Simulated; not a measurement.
**Be2C: single points about a listed cell**

A set of self-consistent runs on Be2C under further strains and shifts, distortions that keep the symmetry, other functionals, to map its energy surface near the listed cell.

Computed with an electronic-structure code (DFT PBE, scalar-relativistic, plane waves, PAW, unless a step's input says otherwise).

1 further run of the same task is left out (set aside as unsound or not needed).

## Step 1: The structure to begin with

It takes space group Fm-3m (No. 225, cubic). The conventional cell has a = 4.330 Å, b = 4.330 Å, c = 4.330 Å, α = 90.00°, β = 90.00°, γ = 90.00°. Around Be (site symmetry -43m) lie 4 C at 1.87 Å. C (site symmetry m-3m) has 8 Be at 1.87 Å as nearest neighbours.

As a file:

```xyz
3
Lattice="0.0000 2.1650 2.1650 2.1650 0.0000 2.1650 2.1650 2.1650 0.0000" Properties=species:S:1:pos:R:3 pbc="T T T"
Be    1.0825    1.0825    1.0825
Be    3.2475    3.2475    3.2475
C     0.0000    0.0000    0.0000
```

The structure comes from the Crystallography Open Database.

## Step 2: A change within the space group

The change: strain xx, yy, zz, yz, xz, xy = -3.5, -3.5, -3.5, +0.0, +0.0, +0.0 %.

Input file input.yaml:

```yaml
crystal:
  lattice:
    - [0.0, 2.08829405, 2.08829405]
    - [2.08829405, 0.0, 2.08829405]
    - [2.08829405, 2.08829405, 0.0]
  atoms:
    - { symbol: Be, position: [0.25, 0.25, 0.25] }
    - { symbol: Be, position: [0.75, 0.75, 0.75] }
    - { symbol: C, position: [0.0, 0.0, 0.0] }
basis:
  ecutwfc: 420
kpoints:
  mp_grid: { grid: [12, 12, 12] }
hamiltonian:
  xc: pbe
scf:
  occupations: { method: gaussian, width: 0.02 }
output:
  forces: true
  stress: true
  eigenvalues: true
```

Command:

```
dft run input.yaml --threads 1 --pin off --max-ram 1331MiB --backend cpu --events-out ev --progress --plain --runs-dir out
```

Log, shortened:

```text
Warning: RAYON_NUM_THREADS=1 ignored (pool sized by the plan → 1); use --threads N
[...]
Pseudopotentials: kind: paw
Pseudopotential: Be, paw, valence charge 2, recommended cutoff 420 eV (normal), Be.paw
Pseudopotential: C, paw, valence charge 4, recommended cutoff 420 eV (normal), C.paw
Functional definition: PBE
[...]
Crystal: 3 atoms, lattice volume = 18.214 Å³
Basis set: ecut = 420 eV, 339 PW (Γ), exchange–correlation on 40×40×40 points (8 copies of the dense FFT grid, shifted against one another)
Bands: 8, of which v1, the nominal top of the filled ones, is band 4 counted from 1 (3 counted from 0)
Symmetry: 48 space group operations
Space group: Fm-3m (ITA 225), of the structure as read, at distance tolerance 2.6e-5 Å
k-points: 72 of 1728
[...]
SCF iter   1: F=—  HF=-437.017348 eV  |F-HF|=—  |Δ(HF+E_count)|=         —  Δρ=8.79e-4  dr2=5.36e-5  ethr=1.77e-3  ⟨swp⟩=6.1  Hψ=4324  notcnv=0
[...]
SCF iter   6: F=-437.017793 eV  HF=-437.017793 eV  |F-HF|=6.03e-12  |Δ(HF+E_count)|=  2.89e-10  Δρ=3.76e-7  dr2=1.94e-11  ethr=2.43e-11  ⟨swp⟩=1.3  Hψ=1739  notcnv=0
[...]
SCF converged after 6 iterations
Free energy (F): -437.017793 eV
[...]
E sigma→0 (E₀):  -437.017793 eV
Fermi energy:    11.494462 eV
[...]
--- Forces (eV/Å), atoms counted from 1 ---
  atom   1  Be     0.00000000     0.00000000     0.00000000
  atom   2  Be    -0.00000000     0.00000000    -0.00000000
  atom   3  C     -0.00000000     0.00000000     0.00000000
[...]
--- Stress (GPa, compression-positive) ---
       26.048451       0.000000       0.000000
        0.000000      26.048451       0.000000
        0.000000       0.000000      26.048451
  P = ⅓ Tr σ = 26.0485 GPa (260.485 kbar)
--- Band table (eV; the first three rows and the last of 72) ---
  k-point 0: bands = ["-4.9504", "10.8869", "10.8869", "10.8869", "15.2253", "15.2253", "15.2253", "18.8605"]
[...]
```

Run time: 0.93 s. Hardware: 1 thread of an Arm CPU, shared host; peak memory 0.32 GiB.

## Step 3: A distortion that keeps the symmetry

Against the listed cell: strain xx, yy, zz, yz, xz, xy = +1.2, +1.2, +1.2, +0.0, +0.0, +0.0 %.

Edit input.yaml of step 2 so:

```diff
@@ -2,5 +2,5 @@
   lattice:
-    - [0.0, 2.08829405, 2.08829405]
-    - [2.08829405, 0.0, 2.08829405]
-    - [2.08829405, 2.08829405, 0.0]
+    - [0.0, 2.1919326, 2.1919326]
+    - [2.1919326, 0.0, 2.1919326]
+    - [2.1919326, 2.1919326, 0.0]
   atoms:
```

Command:

```
dft run input.yaml --threads 1 --pin off --max-ram 1331MiB --backend cpu --events-out ev --progress --plain --runs-dir out
```

Log, shortened:

```text
Warning: RAYON_NUM_THREADS=1 ignored (pool sized by the plan → 1); use --threads N
[...]
Pseudopotentials: kind: paw
Pseudopotential: Be, paw, valence charge 2, recommended cutoff 420 eV (normal), Be.paw
Pseudopotential: C, paw, valence charge 4, recommended cutoff 420 eV (normal), C.paw
Functional definition: PBE
[...]
Crystal: 3 atoms, lattice volume = 21.063 Å³
Basis set: ecut = 420 eV, 411 PW (Γ), exchange–correlation on 48×48×48 points (8 copies of the dense FFT grid, shifted against one another)
Bands: 8, of which v1, the nominal top of the filled ones, is band 4 counted from 1 (3 counted from 0)
Symmetry: 48 space group operations
Space group: Fm-3m (ITA 225), of the structure as read, at distance tolerance 2.8e-5 Å
k-points: 72 of 1728
[...]
SCF iter   1: F=—  HF=-437.153968 eV  |F-HF|=—  |Δ(HF+E_count)|=         —  Δρ=6.73e-4  dr2=3.60e-5  ethr=1.77e-3  ⟨swp⟩=6.0  Hψ=4328  notcnv=0
[...]
SCF iter   6: F=-437.154106 eV  HF=-437.154106 eV  |F-HF|=5.47e-11  |Δ(HF+E_count)|=  2.73e-12  Δρ=6.34e-7  dr2=8.73e-11  ethr=8.85e-12  ⟨swp⟩=1.0  Hψ=1687  notcnv=0
[...]
SCF converged after 6 iterations
Free energy (F): -437.154106 eV
[...]
E sigma→0 (E₀):  -437.154106 eV
Fermi energy:    9.733906 eV
[...]
--- Forces (eV/Å), atoms counted from 1 ---
  atom   1  Be     0.00000000    -0.00000000     0.00000000
  atom   2  Be    -0.00000000    -0.00000000     0.00000000
  atom   3  C     -0.00000000     0.00000000    -0.00000000
[...]
--- Stress (GPa, compression-positive) ---
       -7.204532       0.000000      -0.000000
       -0.000000      -7.204532       0.000000
       -0.000000       0.000000      -7.204532
  P = ⅓ Tr σ = -7.2045 GPa (-72.045 kbar)
--- Band table (eV; the first three rows and the last of 72) ---
  k-point 0: bands = ["-5.6021", "9.1573", "9.1573", "9.1573", "13.2216", "13.2216", "13.2216", "15.4931"]
[...]
```

Run time: 1 s. Hardware: 1 thread of an Arm CPU, shared host; peak memory 0.33 GiB.

## Step 4: Functional and cell changed: PBEsol

The change: strain xx, yy, zz, yz, xz, xy = +3.0, +3.0, +3.0, +0.0, +0.0, +0.0 %.

Edit input.yaml of step 3 so:

```diff
@@ -2,5 +2,5 @@
   lattice:
-    - [0.0, 2.1919326, 2.1919326]
-    - [2.1919326, 0.0, 2.1919326]
-    - [2.1919326, 2.1919326, 0.0]
+    - [0.0, 2.22906235, 2.22906235]
+    - [2.22906235, 0.0, 2.22906235]
+    - [2.22906235, 2.22906235, 0.0]
   atoms:
@@ -14,3 +14,3 @@
 hamiltonian:
-  xc: pbe
+  xc: pbesol
 scf:
```

Command:

```
dft run input.yaml --threads 1 --pin off --max-ram 1331MiB --backend cpu --events-out ev --progress --plain --runs-dir out
```

Log, shortened:

```text
Warning: RAYON_NUM_THREADS=1 ignored (pool sized by the plan → 1); use --threads N
[...]
Pseudopotentials: kind: paw
Pseudopotential: Be, paw, valence charge 2, recommended cutoff 420 eV (normal), Be.paw
Pseudopotential: C, paw, valence charge 4, recommended cutoff 420 eV (normal), C.paw
Functional definition: PBEsol
[...]
Crystal: 3 atoms, lattice volume = 22.151 Å³
Basis set: ecut = 420 eV, 411 PW (Γ), exchange–correlation on 48×48×48 points (8 copies of the dense FFT grid, shifted against one another)
Bands: 8, of which v1, the nominal top of the filled ones, is band 4 counted from 1 (3 counted from 0)
Symmetry: 48 space group operations
Space group: Fm-3m (ITA 225), of the structure as read, at distance tolerance 2.8e-5 Å
k-points: 72 of 1728
[...]
SCF iter   1: F=—  HF=-428.046892 eV  |F-HF|=—  |Δ(HF+E_count)|=         —  Δρ=5.35e-3  dr2=8.23e-3  ethr=1.77e-3  ⟨swp⟩=6.0  Hψ=4329  notcnv=0
[...]
SCF iter   6: F=-428.044357 eV  HF=-428.044357 eV  |F-HF|=3.41e-13  |Δ(HF+E_count)|=  2.86e-10  Δρ=7.17e-8  dr2=6.51e-13  ethr=4.04e-11  ⟨swp⟩=1.4  Hψ=1736  notcnv=0
[...]
SCF converged after 6 iterations
Free energy (F): -428.044357 eV
[...]
E sigma→0 (E₀):  -428.044357 eV
Fermi energy:    9.079283 eV
[...]
--- Forces (eV/Å), atoms counted from 1 ---
  atom   1  Be     0.00000000    -0.00000000     0.00000000
  atom   2  Be     0.00000000    -0.00000000    -0.00000000
  atom   3  C     -0.00000000     0.00000000     0.00000000
[...]
--- Stress (GPa, compression-positive) ---
      -17.407710      -0.000000      -0.000000
        0.000000     -17.407710      -0.000000
       -0.000000      -0.000000     -17.407710
  P = ⅓ Tr σ = -17.4077 GPa (-174.077 kbar)
--- Band table (eV; the first three rows and the last of 72) ---
  k-point 0: bands = ["-5.8322", "8.5637", "8.5637", "8.5637", "12.4948", "12.4948", "12.4948", "14.3225"]
[...]
```

Wall time 1.1 s (1 thread of an Arm CPU, shared host); peak memory 0.33 GiB.

## Step 5: Summary of results

| step | case | energy (meV/atom) | pressure (GPa) | largest force (eV/Å) | gap on the mesh (eV) |
| --- | --- | --- | --- | --- | --- |
| 2 | a change within the space group | +0.0 | 26.0 | 0.00 | 1.22 |
| 3 | a distortion that keeps the symmetry | -45.4 | -7.2 | 0.00 | 1.15 |
| 4 | functional and cell changed: PBEsol | n/a | -17.4 | 0.00 | 1.03 |

Energies are counted from step 2, with the smearing taken to zero. Other atoms or functionals have another zero of energy (n/a). 

**Reading.** Among the distorted cells of the listed formula and level the gap runs from 1.15 eV to 1.22 eV.

The gaps are Kohn-Sham values of a semilocal functional, not quasiparticle or optical gaps. Such gaps usually fall short of the measured ones.
